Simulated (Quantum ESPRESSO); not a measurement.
# TeAs (Fm-3m) in Quantum ESPRESSO: single point with PBEsol

Aim: the single point of TeAs with PBEsol.

Program: Quantum ESPRESSO 7.5. These are calculated values, not measurements. Logs are shortened: lines on timing, memory, paths and dates and some standing lists are left out, and cuts for length are marked.

## (1) The structure

Symmetry: Fm-3m, No. 225, cubic system. Conventional cell: a = 5.935 Å, b = 5.935 Å, c = 5.935 Å, α = 90.00°, β = 90.00°, γ = 90.00°. Te (site symmetry m-3m) has 6 As at 2.97 Å as nearest neighbours. As (site symmetry m-3m) has 6 Te at 2.97 Å as nearest neighbours.

The cell comes from a database or a generator and needn't be the stable form of this composition.

## (2) Single point, PBEsol

The input, run.py:

```python
import numpy as np
from ase.calculators.espresso import Espresso, EspressoProfile
from ase.io import read

atoms = read('POSCAR')

input_data = {
    'control': {'calculation': 'scf', 'prefix': 'pwscf', 'outdir': './tmp', 'tprnfor': True, 'tstress': True, 'disk_io': 'nowf'},
    'system': {'ecutwfc': 45.0, 'ecutrho': 360.0, 'nbnd': 11, 'occupations': 'smearing', 'smearing': 'fd', 'degauss': 0.00367493},
    'electrons': {'conv_thr': 4e-10, 'electron_maxstep': 120, 'mixing_beta': 0.5},
}
pseudopotentials = {'As': 'as_pbesol_v1.uspp.F.UPF', 'Te': 'te_pbesol_v1.uspp.F.UPF'}
profile = EspressoProfile(command='mpirun -n 2 pw.x -nk 2', pseudo_dir='pseudo')
dft = Espresso(profile=profile, input_data=input_data, pseudopotentials=pseudopotentials, kpts=(8, 8, 8), koffset=(0, 0, 0))
atoms.calc = dft

print(f'energy {atoms.get_potential_energy():.8f} eV')
print('forces (eV/A)')
print(np.round(atoms.get_forces(), 6))
print('stress (eV/A^3, Voigt)')
print(np.round(atoms.get_stress(), 8))
print(f'Fermi level {dft.get_fermi_level():.4f} eV')
```

The input, POSCAR:

```
TeAs
1.0
    0.0000000000      2.9676670000      2.9676670000
    2.9676670000      0.0000000000      2.9676670000
    2.9676670000      2.9676670000      0.0000000000
Te As
1 1
Direct
    0.5000000000      0.5000000000      0.5000000000
    0.0000000000      0.0000000000      0.0000000000
```

Potentials or basis: GBRV 1.5 PBEsol.

Launch:

```
OMP_NUM_THREADS=1 python run.py
```

Log:

```text
energy -903.52021968 eV
forces (eV/A)
[[0. 0. 0.]
 [0. 0. 0.]]
stress (eV/A^3, Voigt)
[ 0.0174202  0.0174202  0.0174202 -0.         0.         0.       ]
Fermi level 7.1359 eV
```

espresso.pwi:

```text
&CONTROL
   calculation      = 'scf'
   tstress          = .true.
   tprnfor          = .true.
   outdir           = './tmp'
   prefix           = 'pwscf'
   disk_io          = 'nowf'
   pseudo_dir       = 'pseudo'
/
&SYSTEM
   nbnd             = 11
   ecutwfc          = 45.0
   ecutrho          = 360.0
   occupations      = 'smearing'
   degauss          = 0.00367493
   smearing         = 'fd'
   ntyp             = 2
   nat              = 2
   ibrav            = 0
/
&ELECTRONS
   electron_maxstep = 120
   conv_thr         = 4e-10
   mixing_beta      = 0.5
/
&IONS
/
&CELL
/
&FCP
/
&RISM
/
ATOMIC_SPECIES
Te 127.6 te_pbesol_v1.uspp.F.UPF
As 74.921595 as_pbesol_v1.uspp.F.UPF

K_POINTS automatic
8 8 8  0 0 0

CELL_PARAMETERS angstrom
0.00000000000000 2.96766700000000 2.96766700000000
2.96766700000000 0.00000000000000 2.96766700000000
2.96766700000000 2.96766700000000 0.00000000000000

ATOMIC_POSITIONS angstrom
Te 2.9676670000 2.9676670000 2.9676670000  
As 0.0000000000 0.0000000000 0.0000000000
```

espresso.pwo:

```text
This program is part of the open-source Quantum ESPRESSO suite
     for quantum simulation of materials; please cite
         "P. Giannozzi et al., J. Phys.:Condens. Matter 21 395502 (2009);
         "P. Giannozzi et al., J. Phys.:Condens. Matter 29 465901 (2017);
         "P. Giannozzi et al., J. Chem. Phys. 152 154105 (2020);
     in publications or presentations arising from this work. More details at

Warning: card &CELL ignored
Warning: card &FCP ignored
Warning: card &RISM ignored

     Message from routine setup:
     using ibrav=0 with symmetry is DISCOURAGED, use correct ibrav instead

     K-points division:     npool     =       2
     Subspace diagonalization in iterative solution of the eigenvalue problem:
     a serial algorithm will be used

     G-vector sticks info
     --------------------
     sticks:   dense  smooth     PW     G-vecs:    dense   smooth      PW
     Sum        1555     769    241                40821    14331    2421

     Using Slab Decomposition

     bravais-lattice index     =            0
     lattice parameter (alat)  =       7.9310  a.u.
     unit-cell volume          =     352.7541 (a.u.)^3
     number of atoms/cell      =            2
     number of atomic types    =            2
     number of electrons       =        11.00
     number of Kohn-Sham states=           11
     kinetic-energy cutoff     =      45.0000  Ry
     charge density cutoff     =     360.0000  Ry
     scf convergence threshold =      4.0E-10
     mixing beta               =       0.5000
     number of iterations used =            8  plain     mixing
     Exchange-correlation= SLA  PW   PSX  PSC
                           (   1   4  10   8   0   0   0)

     celldm(1)=   7.931020  celldm(2)=   0.000000  celldm(3)=   0.000000
     celldm(4)=   0.000000  celldm(5)=   0.000000  celldm(6)=   0.000000

     crystal axes: (cart. coord. in units of alat)
               a(1) = (   0.000000   0.707107   0.707107 )
               a(2) = (   0.707107   0.000000   0.707107 )
               a(3) = (   0.707107   0.707107   0.000000 )

     reciprocal axes: (cart. coord. in units 2 pi/alat)
               b(1) = ( -0.707107  0.707107  0.707107 )
               b(2) = (  0.707107 -0.707107  0.707107 )
               b(3) = (  0.707107  0.707107 -0.707107 )

     PseudoPot. # 1 for Te read from file:
     te_pbesol_v1.uspp.F.UPF
     Pseudo is Ultrasoft + core correction, Zval =  6.0
     Generated by new atomic code, or converted to UPF format
     Using radial grid of  891 points,  5 beta functions with:
                l(1) =   0
                l(2) =   0
                l(3) =   1
                l(4) =   1
                l(5) =   2
     Q(r) pseudized with  6 coefficients,  rinner =    1.800   1.800   1.800
                                                       1.800   1.800

     PseudoPot. # 2 for As read from file:
     as_pbesol_v1.uspp.F.UPF
     Pseudo is Ultrasoft + core correction, Zval =  5.0
     Generated by new atomic code, or converted to UPF format
     Using radial grid of  875 points,  6 beta functions with:
                l(1) =   0
                l(2) =   0
                l(3) =   1
                l(4) =   1
                l(5) =   2
                l(6) =   2
     Q(r) pseudized with  8 coefficients,  rinner =    1.300   1.300   1.300
                                                       1.300   1.300

     atomic species   valence    mass     pseudopotential
     Te                6.00   127.60000     Te( 1.00)
     As                5.00    74.92159     As( 1.00)

     48 Sym. Ops., with inversion, found

   Cartesian axes

     site n.     atom                  positions (alat units)
         1        Te     tau(   1) = (   0.7071068   0.7071068   0.7071068  )
         2        As     tau(   2) = (   0.0000000   0.0000000   0.0000000  )

     number of k points=    29  Fermi-Dirac smearing, width (Ry)=  0.0037
                       cart. coord. in units 2pi/alat
        k(    1) = (   0.0000000   0.0000000   0.0000000), wk =   0.0039062
        k(    2) = (   0.0883883   0.0883883  -0.0883883), wk =   0.0312500
        k(    3) = (   0.1767767   0.1767767  -0.1767767), wk =   0.0312500
        k(    4) = (   0.2651650   0.2651650  -0.2651650), wk =   0.0312500
        k(    5) = (  -0.3535534  -0.3535534   0.3535534), wk =   0.0156250
        k(    6) = (   0.1767767   0.0000000   0.0000000), wk =   0.0234375
[... 21 lines left out ...]
        k(   28) = (  -0.7071068   0.1767767  -0.0000000), wk =   0.0468750
        k(   29) = (  -0.7071068   0.3535534   0.0000000), wk =   0.0234375

     Dense  grid:    40821 G-vectors     FFT dimensions: (  48,  48,  48)

     Smooth grid:    14331 G-vectors     FFT dimensions: (  36,  36,  36)

     Initial potential from superposition of free atoms

     starting charge      10.9996, renormalised to      11.0000
     Starting wfcs are    8 randomized atomic wfcs +    3 random wfcs

     Self-consistent Calculation

     iteration #  1     ecut=    45.00 Ry     beta= 0.50
     Davidson diagonalization with overlap
     ethr =  1.00E-02,  avg # of iterations =  7.6

     Threshold (ethr) on eigenvalues was too large:
     Diagonalizing with lowered threshold

     Davidson diagonalization with overlap
     ethr =  7.37E-05,  avg # of iterations =  5.7

     total energy              =     -66.40576907 Ry
     estimated scf accuracy    <       0.00815980 Ry

     iteration #  2     ecut=    45.00 Ry     beta= 0.50
     Davidson diagonalization with overlap
     ethr =  7.42E-05,  avg # of iterations =  1.7
[... 4 lines left out ...]
     iteration #  3     ecut=    45.00 Ry     beta= 0.50
     Davidson diagonalization with overlap
     ethr =  1.46E-05,  avg # of iterations =  1.7

     total energy              =     -66.40748630 Ry
     estimated scf accuracy    <       0.00028593 Ry

     iteration #  4     ecut=    45.00 Ry     beta= 0.50
     Davidson diagonalization with overlap
     c_bands:  1 eigenvalues not converged
     ethr =  2.60E-06,  avg # of iterations =  3.6

     total energy              =     -66.40750515 Ry
     estimated scf accuracy    <       0.00000524 Ry

     iteration #  5     ecut=    45.00 Ry     beta= 0.50
     Davidson diagonalization with overlap
     ethr =  4.77E-08,  avg # of iterations =  5.2

     total energy              =     -66.40751675 Ry
     estimated scf accuracy    <       0.00000167 Ry
[... 19 lines left out ...]
     total energy              =     -66.40751710 Ry
     estimated scf accuracy    <          4.6E-09 Ry

     iteration #  9     ecut=    45.00 Ry     beta= 0.50
     Davidson diagonalization with overlap
     ethr =  4.23E-11,  avg # of iterations =  2.1

     End of self-consistent calculation

          k = 0.0000 0.0000 0.0000 (  1807 PWs)   bands (ev):

    -7.0129   0.1482   4.6734   4.6734   4.6734   9.6027   9.6027   9.6027
    12.1018  12.1019  12.1019

          k = 0.0884 0.0884-0.0884 (  1817 PWs)   bands (ev):

    -6.8425  -0.3888   4.7049   4.7049   4.8959   8.9177   8.9177   9.0580
    12.0815  12.4692  12.4692

          k = 0.1768 0.1768-0.1768 (  1811 PWs)   bands (ev):
[... 6 lines left out ...]
    -5.5238  -3.0098   5.1384   5.1384   5.6484   6.6157   6.6157   7.1001
    13.9346  15.1968  15.1968

          k =-0.3536-0.3536 0.3536 (  1802 PWs)   bands (ev):

    -4.6666  -4.0830   5.5197   5.5197   5.9136   5.9553   5.9553   6.6141
    15.5703  16.1613  17.2371

          k = 0.1768 0.0000 0.0000 (  1812 PWs)   bands (ev):

    -6.7875  -0.4658   4.2973   4.2973   5.7760   7.4047   9.7973   9.7973
    11.3155  13.0096  13.0096

          k = 0.2652 0.0884-0.0884 (  1807 PWs)   bands (ev):

    -6.4003  -1.2983   4.0773   4.1600   5.8128   6.8100   9.3021   9.4153
    11.2127  13.9890  14.1583

          k = 0.3536 0.1768-0.1768 (  1824 PWs)   bands (ev):
[... 11 lines left out ...]
    -5.0792  -3.4203   3.4352   5.1364   5.3827   6.4943   7.0098   8.9814
    13.9523  15.0883  15.9305

          k =-0.0884-0.2652 0.2652 (  1812 PWs)   bands (ev):

    -5.9596  -2.1690   3.4394   5.7055   6.0637   6.2821   6.6818   9.7520
    12.5157  13.5115  15.7564

          k = 0.0000-0.1768 0.1768 (  1807 PWs)   bands (ev):

    -6.5624  -1.0498   3.9025   5.2101   5.5713   7.5059   7.7085   9.9912
    11.9196  12.6234  13.9166

          k = 0.3536 0.0000 0.0000 (  1812 PWs)   bands (ev):

    -6.1475  -1.4354   3.5780   3.5780   4.2554   8.3003  10.2276  10.3272
    10.3272  15.0712  15.3214

          k = 0.4419 0.0884-0.0884 (  1785 PWs)   bands (ev):

    -5.6036  -2.1408   3.0264   3.3945   3.4624   9.5065   9.9557  10.1111
    10.3143  16.4377  16.6567

          k =-0.1768-0.5303 0.5303 (  1796 PWs)   bands (ev):

    -4.8391  -3.1677   2.2413   3.5561   3.7295   8.9636   9.3119  10.4361
    11.4362  16.2708  17.5846

          k =-0.0884-0.4419 0.4419 (  1802 PWs)   bands (ev):

    -4.4647  -3.7017   1.9910   4.0747   4.3068   7.9039   8.4431  11.0618
    13.3231  14.3583  15.5856

          k = 0.0000-0.3536 0.3536 (  1796 PWs)   bands (ev):

    -5.2913  -2.9031   2.3840   4.9422   5.1820   6.8612   7.4808  11.0388
    13.0171  14.1853  15.5198

          k = 0.5303-0.0000 0.0000 (  1764 PWs)   bands (ev):

    -5.2705  -2.1045   1.8100   3.0134   3.0134   9.5091  10.9828  10.9828
    11.1665  15.9676  17.0065

          k =-0.0884-0.6187 0.6187 (  1787 PWs)   bands (ev):

    -4.7987  -2.5839   1.1510   2.9967   3.0582   9.8324  10.5448  10.7264
    12.2028  17.2539  17.2608

          k = 0.0000-0.5303 0.5303 (  1790 PWs)   bands (ev):

    -4.3648  -3.3497   1.1896   3.3518   3.5169   9.3309   9.7674  11.1836
    12.2948  15.5268  16.7662

          k =-0.7071 0.0000 0.0000 (  1772 PWs)   bands (ev):

    -4.7614  -2.3279   0.7585   2.8086   2.8086   9.2638  11.3134  11.3134
    12.8973  16.5110  18.4430

          k = 0.3536 0.1768 0.0000 (  1802 PWs)   bands (ev):

    -5.9236  -1.9923   3.1587   4.4669   4.6432   7.8946   8.2110  10.5186
    11.1495  14.6909  15.6107

          k =-0.2652-0.4419 0.6187 (  1798 PWs)   bands (ev):

    -5.1707  -2.9838   2.7241   3.4456   5.2919   7.0740   8.8905  10.4181
    12.0382  15.8353  15.9863

          k =-0.1768-0.3536 0.5303 (  1800 PWs)   bands (ev):
[... 6 lines left out ...]
    -5.0510  -2.6457   2.0260   2.5813   4.0807   8.9307  10.4627  10.8156
    11.1723  16.3126  16.9834

          k =-0.0884-0.4419 0.6187 (  1794 PWs)   bands (ev):

    -4.4054  -3.3779   1.5725   2.3128   4.9068   7.7611  11.0171  11.5581
    11.6860  14.3872  18.1897

          k = 0.0000-0.3536 0.5303 (  1797 PWs)   bands (ev):

    -4.4675  -3.4939   1.7908   2.6300   5.8058   6.6270  10.1264  11.6758
    12.8071  13.5138  16.9416

          k =-0.7071 0.1768-0.0000 (  1790 PWs)   bands (ev):

    -4.5500  -2.8574   0.9744   2.3729   3.8760   9.3383  10.2249  11.5003
    12.6001  15.7803  17.4672

          k =-0.7071 0.3536 0.0000 (  1800 PWs)   bands (ev):

    -4.1460  -3.5196   1.5779   1.5779   6.0738   6.5985  11.9898  11.9898
    12.6035  12.6035  18.1024

     the Fermi energy is     7.1359 ev

!    total energy              =     -66.40751710 Ry
     estimated scf accuracy    <          5.1E-11 Ry
     smearing contrib. (-TS)   =      -0.00061679 Ry
     internal energy E=F+TS    =     -66.40690031 Ry

     The total energy is F=E-TS. E is the sum of the following terms:
     one-electron contribution =       8.52823116 Ry
     hartree contribution      =       1.35624430 Ry
     xc contribution           =     -45.52677440 Ry
     ewald contribution        =     -30.76460137 Ry

     convergence has been achieved in   9 iterations

     Forces acting on atoms (cartesian axes, Ry/au):

     atom    1 type  1   force =     0.00000000    0.00000000    0.00000000
     atom    2 type  2   force =     0.00000000    0.00000000    0.00000000

     Total force =     0.000000     Total SCF correction =     0.000000

     Computing stress (Cartesian axis) and pressure

          total   stress  (Ry/bohr**3)                   (kbar)     P=      -27.91
  -0.00018973  -0.00000000  -0.00000000          -27.91       -0.00       -0.00
  -0.00000000  -0.00018973   0.00000000           -0.00      -27.91        0.00
  -0.00000000   0.00000000  -0.00018973           -0.00        0.00      -27.91

=------------------------------------------------------------------------------=
   JOB DONE.
=------------------------------------------------------------------------------=
```

Run time: 14 s. Hardware: 2 MPI ranks of AMD EPYC 7R43 (Zen 3), shared host; peak memory 0.3 GiB.

Results:

* Free energy: -903.5203 eV
* Pressure: -2.8 GPa
* Band gap on the k mesh: none (metal or under the smearing width)

Levels at points of the mesh, in eV from the Fermi level:
```csv
k point,band 3,band 4,band 5,band 6,band 7,band 8
"(0.00, 0.00, 0.00)",-2.46,-2.46,-2.46,2.47,2.47,2.47
"(0.00, 0.00, -0.50)",-1.62,-1.62,-1.22,-1.18,-1.18,-0.52
"(0.00, -0.50, -0.50)",-6.38,-4.33,-4.33,2.13,4.18,4.18
```
